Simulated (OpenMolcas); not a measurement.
# Pm³⁺ among point charges: CASSCF levels and susceptibility, part 2 of 2

Aim: the splitting of the states of Pm³⁺ in the field of 8 point charges, its lowest levels with spin-orbit coupling and its magnetic susceptibility.

OpenMolcas 26.06; ANO-RCC-VDZP, DKH2, active space 4 electrons in 7 orbitals (4f), orbitals: highest spin of each parity. Surroundings: 8 point charges of -2 e arranged as a square antiprism (D4d), 2.98 Å from the ion, with a polar angle of 57.9° against the regular 57.3°.

**6. State interaction with spin-orbit coupling**

a.inp reads:

```
&RASSI
NrOfJobIphs=3 32 106 31
1 2 3 4 5 6 7 8 9 10 11 12 13 14 15 16 17 18 19 20 21 22 23 24 25 26 27
28 29 30 31 32
1 2 3 4 5 6 7 8 9 10 11 12 13 14 15 16 17 18 19 20 21 22 23 24 25 26 27
28 29 30 31 32 33 34 35 36 37 38 39 40 41 42 43 44 45 46 47 48 49 50 51
52 53 54 55 56 57 58 59 60 61 62 63 64 65 66 67 68 69 70 71 72 73 74 75
76 77 78 79 80 81 82 83 84 85 86 87 88 89 90 91 92 93 94 95 96 97 98 99
100 101 102 103 104 105 106
1 2 3 4 5 6 7 8 9 10 11 12 13 14 15 16 17 18 19 20 21 22 23 24 25 26 27
28 29 30 31
IphNames
JOB001
JOB002
JOB003
EJob
SpinOrbit
DIPRint=1.0
SOCoupling=1000.0
Subsets=2
Property=9
'ANGMOM' 1 'ANGMOM' 2 'ANGMOM' 3 'MLTPL  1' 1 'MLTPL  1' 2 'MLTPL  1' 3
'AMFI' 1 'AMFI' 2 'AMFI' 3
SOProperty=3
'ANGMOM' 1 'ANGMOM' 2 'ANGMOM' 3
```

Started as:

```console
OMP_NUM_THREADS=1 MOLCAS_MEM=2252 MOLCAS_PROJECT=a pymolcas a.inp > a.log
```

What it wrote:

```text
SPIN-FREE ENERGIES:
  (Shifted by EMIN (a.u.) =     -10019.4230932598)

 SF State       Relative EMIN(au)   Rel lowest level(eV)    D:o, cm**(-1)      L_eff

     1             0.0000000000        0.0000000000              0.0000         6.0
     2             0.0000000000        0.0000000000              0.0000         6.0
     3             0.0004957409        0.0134897977            108.8026         6.0
     4             0.0004957409        0.0134897977            108.8026         6.0
     5             0.0008255023        0.0224630618            181.1768         6.0
     6             0.0008641215        0.0235139449            189.6528         6.0
     7             0.0008642336        0.0235169955            189.6774         6.0
     8             0.0008693372        0.0236558709            190.7975         6.0
     9             0.0008693372        0.0236558709            190.7975         6.0
    10             0.0009609338        0.0261483409            210.9006         6.0
    11             0.0009609338        0.0261483409            210.9006         6.0
    12             0.0009981460        0.0271609366            219.0677         6.0
    13             0.0009981460        0.0271609366            219.0677         6.0
    14             0.0692463946        1.8842903901          15197.8269         3.0
    15             0.0694750829        1.8905133141          15248.0182         3.0
    16             0.0694750829        1.8905133141          15248.0182         3.0
    17             0.0698641496        1.9011003588          15333.4085         0.0
    18             0.0700900291        1.9072468530          15382.9833         3.0
    19             0.0700900291        1.9072468530          15382.9833         3.0
    20             0.0702726504        1.9122162318          15423.0640         3.0
    21             0.0702726504        1.9122162318          15423.0640         3.0
    33             0.0831575536        2.2628323103          18250.9734         7.0
    34             0.0831575536        2.2628323103          18250.9734         7.0
    35             0.0831583300        2.2628534380          18251.1438         7.0
    36             0.0831583300        2.2628534380          18251.1438         7.0
    37             0.0831631422        2.2629843829          18252.2000         7.0
    38             0.0831631422        2.2629843829          18252.2000         7.0
    39             0.0831659938        2.2630619792          18252.8258         7.0
    40             0.0831793179        2.2634245465          18255.7501         7.0
    41             0.0831795472        2.2634307861          18255.8005         7.0
    42             0.0832361315        2.2649705251          18268.2193         7.0
    43             0.0832361315        2.2649705251          18268.2193         7.0
    44             0.0833438175        2.2679008103          18291.8536         7.0
    45             0.0833438175        2.2679008103          18291.8536         7.0
    46             0.0835236027        2.2727930130          18331.3119         7.0
    47             0.0835236027        2.2727930130          18331.3119         7.0
    48             0.1051695871        2.8618102553          23082.0564         5.0
    49             0.1051695871        2.8618102553          23082.0564         5.0
    50             0.1061228786        2.8877506383          23291.2797         5.0
    51             0.1061231472        2.8877579471          23291.3386         5.0
Eigenvalues of complex Hamiltonian:
   -----------------------------------
  (Shifted by EMIN (a.u.) =     -10019.4230932598)

 SO State       Relative EMIN(au)   Rel lowest level(eV)    D:o, cm**(-1)     J-value

     1            -0.0197038068        0.0000000000              0.0000         1.6
     2            -0.0197037892        0.0000004783              0.0039         1.6
     3            -0.0191493571        0.0150873454            121.6876         2.9
     4            -0.0191493571        0.0150873455            121.6876         2.9
     5            -0.0189801818        0.0196908403            158.8173         4.0
     6            -0.0189412326        0.0207507013            167.3657         3.9
     7            -0.0189412326        0.0207507013            167.3657         3.9
     8            -0.0189229207        0.0212489932            171.3847         3.5
     9            -0.0189229207        0.0212489922            171.3847         3.5
    10            -0.0124530474        0.1973032157           1591.3578         1.8
    11            -0.0124530474        0.1973032157           1591.3578         1.8
    12            -0.0120544244        0.2081502996           1678.8454         3.3
    13            -0.0120543570        0.2081521332           1678.8602         3.3
    14            -0.0118794830        0.2129106975           1717.2406         4.1
    15            -0.0118794830        0.2129106975           1717.2406         4.1
    16            -0.0118008306        0.2150509387           1734.5028         4.6
    17            -0.0118008305        0.2150509400           1734.5028         4.6
    18            -0.0117618386        0.2161119636           1743.0605         4.9
    19            -0.0117618386        0.2161119635           1743.0605         4.9
    20            -0.0117498404        0.2164384520           1745.6938         5.0
    21            -0.0044745757        0.4144084892           3342.4299         2.0
    22            -0.0044745757        0.4144084892           3342.4299         2.0
    23            -0.0041247964        0.4239264688           3419.1976         3.7
    24            -0.0041247964        0.4239264688           3419.1976         3.7
    25            -0.0039456771        0.4288005536           3458.5097         4.6
    26            -0.0039456178        0.4288021662           3458.5227         4.6
    27            -0.0038538540        0.4312991886           3478.6626         5.3
    28            -0.0038538540        0.4312991887           3478.6626         5.3
    29            -0.0038038715        0.4326592809           3489.6324         5.7
    30            -0.0038038715        0.4326592818           3489.6324         5.7
    31            -0.0037772664        0.4333832417           3495.4716         5.9
    32            -0.0037772664        0.4333832418           3495.4716         5.9
    33            -0.0037686242        0.4336184076           3497.3683         6.0
    34             0.0040070141        0.6452043055           5203.9237         2.2
    35             0.0040070141        0.6452043055           5203.9237         2.2
    36             0.0043539268        0.6546442819           5280.0622         4.0
    37             0.0043539268        0.6546442819           5280.0622         4.0
    38             0.0045715502        0.6605661142           5327.8250         5.1
    39             0.0045715502        0.6605661142           5327.8250         5.1
    40             0.0046888201        0.6637571919           5353.5628         5.8
    41             0.0046888564        0.6637581807           5353.5708         5.8
Weights of the five most important spin-orbit-free states for each spin-orbit state.

 SO State  Total energy (au)           Spin-free states, spin, and weights
 -------------------------------------------------------------------------------------------------------
    1        -0.019704       1 2.0  0.3554    2 2.0  0.3554    3 2.0  0.1040    4 2.0  0.1040    6 2.0  0.0509
    2        -0.019704       2 2.0  0.3554    1 2.0  0.3554    4 2.0  0.1040    3 2.0  0.1040    7 2.0  0.0509
    3        -0.019149       3 2.0  0.2391    4 2.0  0.2391    6 2.0  0.1599    7 2.0  0.1599   12 2.0  0.1356
    4        -0.019149       4 2.0  0.2391    3 2.0  0.2391    6 2.0  0.1599    7 2.0  0.1599   13 2.0  0.1356
    5        -0.018980       5 2.0  0.3100    8 2.0  0.2401    9 2.0  0.2401   11 2.0  0.0950   10 2.0  0.0950
    6        -0.018941       9 2.0  0.2930    5 2.0  0.1679   11 2.0  0.1520   10 2.0  0.1520   12 2.0  0.0845
    7        -0.018941       8 2.0  0.2930    5 2.0  0.1679   11 2.0  0.1520   10 2.0  0.1520   13 2.0  0.0845
    8        -0.018923      11 2.0  0.2285   13 2.0  0.1714   12 2.0  0.1714    6 2.0  0.1459    7 2.0  0.1459
    9        -0.018923      10 2.0  0.2285   12 2.0  0.1714   13 2.0  0.1714    6 2.0  0.1459    7 2.0  0.1459
   10        -0.012453       2 2.0  0.3155    1 2.0  0.3155    3 2.0  0.1587    4 2.0  0.1214    6 2.0  0.0346
   11        -0.012453       1 2.0  0.3155    2 2.0  0.3155    4 2.0  0.1587    3 2.0  0.1214    6 2.0  0.0346
   12        -0.012054       6 2.0  0.3510    2 2.0  0.1077    1 2.0  0.1077    3 2.0  0.1073    4 2.0  0.1073
```

Time for these steps: 70 s (1 thread, shared host).

Spin-free states:

```
  state  degeneracy  E (cm-1)  free-ion L (%)
quintet           2         0         I (100)
quintet           2       109         I (100)
quintet           1       181         I (100)
quintet           2       190         I (100)
quintet           2       191         I (100)
quintet           2       211         I (100)
quintet           2       219         I (100)
quintet           1     15198         F (100)
quintet           2     15248         F (100)
quintet           1     15333         S (100)
quintet           2     15383         F (100)
quintet           2     15423         F (100)
triplet           4     18251         K (100)
triplet           2     18252         K (100)
triplet           1     18253         K (100)
triplet           2     18256         K (100)
triplet           2     18268         K (100)
triplet           2     18292         K (100)
triplet           2     18331         K (100)
triplet           2     23082         H (100)
triplet           2     23291          H (99)
triplet           1     23382         H (100)
triplet           2     23388         H (100)
triplet           2     23390         H (100)
```

With spin-orbit coupling:

```json
{"E (cm-1)": "0.0", "Degeneracy": "2", "2S+1": "5", "J": "4.00", "abs mJ (%)": "4 (100)", "g": "0.00 0.00 4.72"}
{"E (cm-1)": "121.7", "Degeneracy": "2", "2S+1": "5", "J": "4.00", "abs mJ (%)": "3 (100)", "g": "0.00 0.00 3.52"}
{"E (cm-1)": "158.8", "Degeneracy": "1", "2S+1": "5", "J": "4.00", "abs mJ (%)": "0 (100)", "g": ""}
{"E (cm-1)": "167.4", "Degeneracy": "2", "2S+1": "5", "J": "4.00", "abs mJ (%)": "1 (100)", "g": "0.00 0.00 1.24"}
{"E (cm-1)": "171.4", "Degeneracy": "2", "2S+1": "5", "J": "4.00", "abs mJ (%)": "2 (100)", "g": "0.00 0.00 2.40"}
{"E (cm-1)": "1591", "Degeneracy": "2", "2S+1": "5", "J": "5.00", "abs mJ (%)": "5 (100)", "g": "0.00 0.00 8.91"}
{"E (cm-1)": "1679", "Degeneracy": "2", "2S+1": "5", "J": "5.00", "abs mJ (%)": "4 (100)", "g": "0.00 0.00 7.20"}
{"E (cm-1)": "1717", "Degeneracy": "2", "2S+1": "5", "J": "5.00", "abs mJ (%)": "3 (100)", "g": "0.00 0.00 5.45"}
{"E (cm-1)": "1735", "Degeneracy": "2", "2S+1": "5", "J": "5.00", "abs mJ (%)": "2 (100)", "g": "0.00 0.00 3.62"}
{"E (cm-1)": "1743", "Degeneracy": "2", "2S+1": "5", "J": "5.00", "abs mJ (%)": "1 (100)", "g": "0.00 0.00 1.79"}
{"E (cm-1)": "1746", "Degeneracy": "1", "2S+1": "5", "J": "5.00", "abs mJ (%)": "0 (100)", "g": ""}
{"E (cm-1)": "3342", "Degeneracy": "2", "2S+1": "5", "J": "6.00", "abs mJ (%)": "6 (100)", "g": "0.00 0.00 12.78"}
{"E (cm-1)": "3419", "Degeneracy": "2", "2S+1": "5", "J": "6.00", "abs mJ (%)": "5 (100)", "g": "0.00 0.00 10.71"}
{"E (cm-1)": "3459", "Degeneracy": "2", "2S+1": "5", "J": "6.00", "abs mJ (%)": "4 (100)", "g": "0.00 0.00 8.61"}
{"E (cm-1)": "3479", "Degeneracy": "2", "2S+1": "5", "J": "6.00", "abs mJ (%)": "3 (100)", "g": "0.00 0.00 6.46"}
{"E (cm-1)": "3490", "Degeneracy": "2", "2S+1": "5", "J": "6.00", "abs mJ (%)": "2 (100)", "g": "0.00 0.00 4.29"}
{"E (cm-1)": "3495", "Degeneracy": "2", "2S+1": "5", "J": "6.00", "abs mJ (%)": "1 (100)", "g": "0.00 0.00 2.14"}
{"E (cm-1)": "3497", "Degeneracy": "1", "2S+1": "5", "J": "6.00", "abs mJ (%)": "0 (100)", "g": ""}
{"E (cm-1)": "5204", "Degeneracy": "2", "2S+1": "5", "J": "7.00", "abs mJ (%)": "7 (100)", "g": "0.00 0.00 16.43"}
{"E (cm-1)": "5280", "Degeneracy": "2", "2S+1": "5", "J": "7.00", "abs mJ (%)": "6 (100)", "g": "0.00 0.00 14.14"}
{"E (cm-1)": "5328", "Degeneracy": "2", "2S+1": "5", "J": "7.00", "abs mJ (%)": "5 (100)", "g": "0.00 0.00 11.82"}
{"E (cm-1)": "5354", "Degeneracy": "2", "2S+1": "5", "J": "7.00", "abs mJ (%)": "4 (100)", "g": "0.00 0.00 9.46"}
{"E (cm-1)": "5365", "Degeneracy": "2", "2S+1": "5", "J": "7.00", "abs mJ (%)": "3 (100)", "g": "0.00 0.00 7.08"}
{"E (cm-1)": "5367", "Degeneracy": "1", "2S+1": "5", "J": "7.00", "abs mJ (%)": "0 (100)", "g": ""}
```

The table of states holds 24 of 92 computed; the rest, higher up, is left out. Principal g values are given for doublets only; a zero marks a field direction without first-order Zeeman splitting.

Powder χT (cm³ K/mol): 0.70 at 2 K, 0.71 at 5 K, 0.72 at 10 K, 0.75 at 20 K, 0.82 at 50 K, 0.90 at 100 K, 0.93 at 150 K, 0.96 at 200 K, 0.98 at 250 K, 1.00 at 300 K.

Stevens parameters of the J = 4 multiplet, 171 cm⁻¹ wide (cm⁻¹): B20 = -3.573e+00, B40 = -2.506e-02, B60 = 2.252e-04.

Orbitals of the lowest block (energies include the constant potential of the surroundings):

```
shell     space  energy (hartree)  mean occupation  ⟨r²⟩ (bohr²)
   1s  inactive        -1665.1218            2.000      0.000698
   2s  inactive         -273.6684            2.000        0.0115
   2p  inactive         -244.4542            6.000       0.00920
   3s  inactive          -60.1888            2.000        0.0769
   3p  inactive          -50.7609            6.000        0.0769
   3d  inactive          -37.6164           10.000        0.0653
   4s  inactive          -11.4167            2.000         0.396
   4p  inactive           -8.2045            6.000         0.445
   4d  inactive           -3.4942           10.000         0.547
   4f      RAS2                              4.000          1.01
   5s  inactive           -0.0884            2.000          2.34
   5p  inactive            0.8155            6.000          2.99
```

**7. Outcome**

The summary covers parts 1 to 2.

| quantity | value |
| --- | --- |
| method | CASSCF |
| spin-free ground state | quintet, 2-fold in its orbital part |
| first state of the same spin within the active space | quintet at 109 cm⁻¹ |
| lowest level | 2-fold, g = 0.00, 0.00, 4.72 |
| next level | 121.7 cm⁻¹ |
| χT at 300 K | 1.00 cm³ K/mol |
| effective moment at 300 K | 2.82 μB |

The spin-free ground state (quintet) comes to 100 % from free-ion I terms and keeps the highest spin of the shell. The triplets, singlets rest on orbitals optimised for another spin in at least one step, which raises them against the optimised states. Not all states of the active space went into the spin-orbit step. High states of lower spin are left out of the spin-orbit mixing, and CASSCF puts spin-flip levels too high. This is an electrostatic model: the charges have no orbitals.

Timing: the OpenMolcas run behind this needed 70 s of wall time on one thread (processor not recorded).
